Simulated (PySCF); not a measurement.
# CAM-B3LYP/6-31G(d) (spherical functions) run of AlGeH4F (SMILES [F][GeH2][AlH2])

Aim: the vertical ionisation energy of AlGeH4F at CAM-B3LYP/6-31G* (spherical functions), from 2 runs. Input form: a Python script.

The results are computed with PySCF 2.14.0.

### 1 The system as given

AlGeH4F has 7 atoms, charge 0, and is taken as a singlet. SMILES: `[F][GeH2][AlH2]`. Geometry: relaxed at PBE0-D4/def2-TZVP.

Bond lengths: F1–Ge2 1.758 Å, Ge2–Al3 2.493 Å, Ge2–H4 1.545 Å, Ge2–H5 1.546 Å, Al3–H6 1.587 Å, Al3–H7 1.583 Å. Angles: F1–Ge2–Al3 108.2°, F1–Ge2–H4 104.5°, F1–Ge2–H5 104.5°, Al3–Ge2–H4 115.6°, Al3–Ge2–H5 115.7°, Ge2–Al3–H6 118.2°, Ge2–Al3–H7 120.5°, H4–Ge2–H5 107.3°, H6–Al3–H7 121.3°.

### 2 The energy at CAM-B3LYP/6-31G(d) (spherical functions)

start.xyz

```xyz
7
AlFGeH4
F     -2.229200     0.085200     0.223500
Ge    -0.744100    -0.302600    -0.633200
Al     1.179800     0.371100     0.802700
H     -0.856100    -1.814100    -0.935500
H     -0.868400     0.445700    -1.979900
H      2.647700     0.124500     0.252800
H      0.931500     1.022100     2.223800
```

run.py

```python
from pyscf import gto, dft

molecule = gto.M(
    atom='start.xyz',
    verbose=3,
    charge=0,
    max_memory=1860,
    basis='6-31g*',
)

mf = dft.RKS(molecule)
mf.xc = 'cam-b3lyp'
mf.grids.level = 4
mf.conv_tol = 1e-10
mf.kernel()
if not mf.converged:
    mf = mf.newton().run(mf.mo_coeff, mf.mo_occ)

etot = mf.e_tot
print('E = %.10f Eh' % etot)
```

Launch:

```console
$ OMP_NUM_THREADS=1 python run.py
```

Standard output:

```text
converged SCF energy = -2421.47528226043
E = -2421.4752822604 Eh
```

Wall time 22 s (1 thread of Arm Neoverse V1, shared host); peak memory 0.37 GiB.

### 3 The doublet cation, same level

run.py

```python
from pyscf import gto, dft

mol = gto.Mole()
mol.atom = '''
F     -2.229200     0.085200     0.223500
Ge    -0.744100    -0.302600    -0.633200
Al     1.179800     0.371100     0.802700
H     -0.856100    -1.814100    -0.935500
H     -0.868400     0.445700    -1.979900
H      2.647700     0.124500     0.252800
H      0.931500     1.022100     2.223800
'''
mol.basis = '6-31g*'
mol.spin = 1
mol.verbose = 4
mol.charge = 1
mol.max_memory = 1860
mol.build()

myscf = dft.UKS(mol)
myscf.xc = 'cam-b3lyp'
myscf.grids.level = 4
myscf.conv_tol = 1e-10
myscf.kernel()
if not myscf.converged:
    myscf = myscf.newton().run(myscf.mo_coeff, myscf.mo_occ)

e_final = myscf.e_tot
print('E(%s) = %.9f' % ('CAM-B3LYP', e_final))
```

Launch:

```console
$ OMP_NUM_THREADS=1 python run.py
```

Standard output:

```text
PySCF version 2.14.0

[INPUT] num. atoms = 7
[INPUT] num. electrons = 57
[INPUT] charge = 1
[INPUT] spin (= nelec alpha-beta = 2S) = 1
[INPUT] symmetry False subgroup None
[INPUT] Mole.unit = angstrom
[INPUT] Symbol           X                Y                Z      unit          X                Y                Z       unit  Magmom
[INPUT]  1 F     -2.229200000000   0.085200000000   0.223500000000 AA   -4.212577476880   0.161004665813   0.422353788840 Bohr   0.0
[INPUT]  2 Ge    -0.744100000000  -0.302600000000  -0.633200000000 AA   -1.406145209289  -0.571831125293  -1.196574582075 Bohr   0.0
[INPUT]  3 Al     1.179800000000   0.371100000000   0.802700000000 AA    2.229498881762   0.701277364826   1.516883160188 Bohr   0.0
[INPUT]  4 H     -0.856100000000  -1.814100000000  -0.935500000000 AA   -1.617794535240  -3.428152162573  -1.767838789531 Bohr   0.0
[INPUT]  5 H     -0.868400000000   0.445700000000  -1.979900000000 AA   -1.641038166572   0.842250933719  -3.741468754026 Bohr   0.0
[INPUT]  6 H      2.647700000000   0.124500000000   0.252800000000 AA    5.003427860011   0.235270902508   0.477722764290 Bohr   0.0
[INPUT]  7 H      0.931500000000   1.022100000000   2.223800000000 AA    1.760279885032   1.931489071918   4.202372955808 Bohr   0.0

nuclear repulsion = 243.693069067489
number of shells = 34
number of NR pGTOs = 189
number of NR cGTOs = 72
basis = 6-31g*
ecp = {}

******** <class 'pyscf.dft.uks.UKS'> ********
method = UKS
initial guess = minao
damping factor = 0
level_shift factor = 0
DIIS = <class 'pyscf.scf.diis.CDIIS'>
diis_start_cycle = 1
diis_space = 8
diis_damp = 0
SCF conv_tol = 1e-10
SCF conv_tol_grad = None
SCF max_cycles = 50
direct_scf = True
direct_scf_tol = 1e-13
number electrons alpha = 29  beta = 28
XC library pyscf.dft.libxc version 7.0.0
    S. Lehtola, C. Steigemann, M. J.T. Oliveira, and M. A.L. Marques.,  SoftwareX 7, 1–5 (2018)
XC functionals = cam-b3lyp
    T. Yanai, D. P. Tew, and N. C. Handy.,  Chem. Phys. Lett. 393, 51 (2004)
radial grids:
    Treutler-Ahlrichs [JCP 102, 346 (1995); DOI:10.1063/1.469408] (M4) radial grids

becke partition: Becke, JCP 88, 2547 (1988); DOI:10.1063/1.454033
pruning grids: <function nwchem_prune>
grids dens level: 4
symmetrized grids: False
atomic radii adjust function: <function treutler_atomic_radii_adjust>
small_rho_cutoff = 0
Set gradient conv threshold to 1e-05
tot grids = 150544
init E= -2420.64942651821
[... the frontier-level lines of each cycle are left out ...]


cycle= 1 E= -2420.97065920602  delta_E= -0.321  |g|= 0.564  |ddm|= 1.55
cycle= 2 E= -2420.60728608714  delta_E= 0.363  |g|= 1.18  |ddm|= 1.32
cycle= 3 E= -2421.10532505336  delta_E= -0.498  |g|= 0.137  |ddm|= 0.872
cycle= 4 E= -2421.11121177042  delta_E= -0.00589  |g|= 0.0436  |ddm|= 0.116
cycle= 5 E= -2421.11171849854  delta_E= -0.000507  |g|= 0.00698  |ddm|= 0.0283
cycle= 6 E= -2421.11178255562  delta_E= -6.41e-05  |g|= 0.00215  |ddm|= 0.0133
cycle= 7 E= -2421.11179832897  delta_E= -1.58e-05  |g|= 0.00114  |ddm|= 0.00741
cycle= 8 E= -2421.11180150729  delta_E= -3.18e-06  |g|= 0.00046  |ddm|= 0.00342
cycle= 9 E= -2421.11180236461  delta_E= -8.57e-07  |g|= 0.000188  |ddm|= 0.00197
cycle= 10 E= -2421.11180262322  delta_E= -2.59e-07  |g|= 0.000103  |ddm|= 0.00111
cycle= 11 E= -2421.11180272582  delta_E= -1.03e-07  |g|= 5.26e-05  |ddm|= 0.000831
cycle= 12 E= -2421.11180275091  delta_E= -2.51e-08  |g|= 2.26e-05  |ddm|= 0.000483
cycle= 13 E= -2421.11180275355  delta_E= -2.64e-09  |g|= 8.16e-06  |ddm|= 0.00014
cycle= 14 E= -2421.11180275396  delta_E= -4.06e-10  |g|= 3.3e-06  |ddm|= 6.03e-05
cycle= 15 E= -2421.11180275398  delta_E= -1.91e-11  |g|= 9.04e-07  |ddm|= 1.8e-05
Extra cycle  E= -2421.11180275399  delta_E= -1e-11  |g|= 8.24e-07  |ddm|= 2.06e-06
converged SCF energy = -2421.11180275399  <S^2> = 0.7567348  2S+1 = 2.0067235
E(CAM-B3LYP) = -2421.111802754
```

Run time: 41 s. Hardware: 1 thread of Arm Neoverse V1, shared host; peak memory 0.39 GiB.

### 4 Outcome

At CAM-B3LYP/6-31G* (spherical functions):

| quantity | value |
| --- | --- |
| singlet AlGeH4F: total energy | -2421.47528 Eh |
| singlet AlGeH4F: dipole moment | 2.43 D |
| singlet AlGeH4F: HOMO energy | -8.86 eV |
| singlet AlGeH4F: LUMO energy | -1.31 eV |
| singlet AlGeH4F: HOMO–LUMO gap | 7.55 eV |
| doublet cation: total energy | -2421.11180 Eh |
| doublet cation: HOMO energy (highest over α and β) | -15.70 eV |
| doublet cation: LUMO energy (lowest over α and β) | -10.92 eV |
| doublet cation: ⟨S²⟩ | 0.757 |
| vertical ionisation energy (to the doublet cation) | 9.891 eV |

In words: The vertical ionisation energy comes to 9.89 eV (954 kJ/mol). −ε(HOMO) before ionisation, 8.86 eV, is 1.03 eV below this ionisation energy. Mulliken charges (singlet AlGeH4F) run from -0.42 on F1 to +0.30 on Al3.
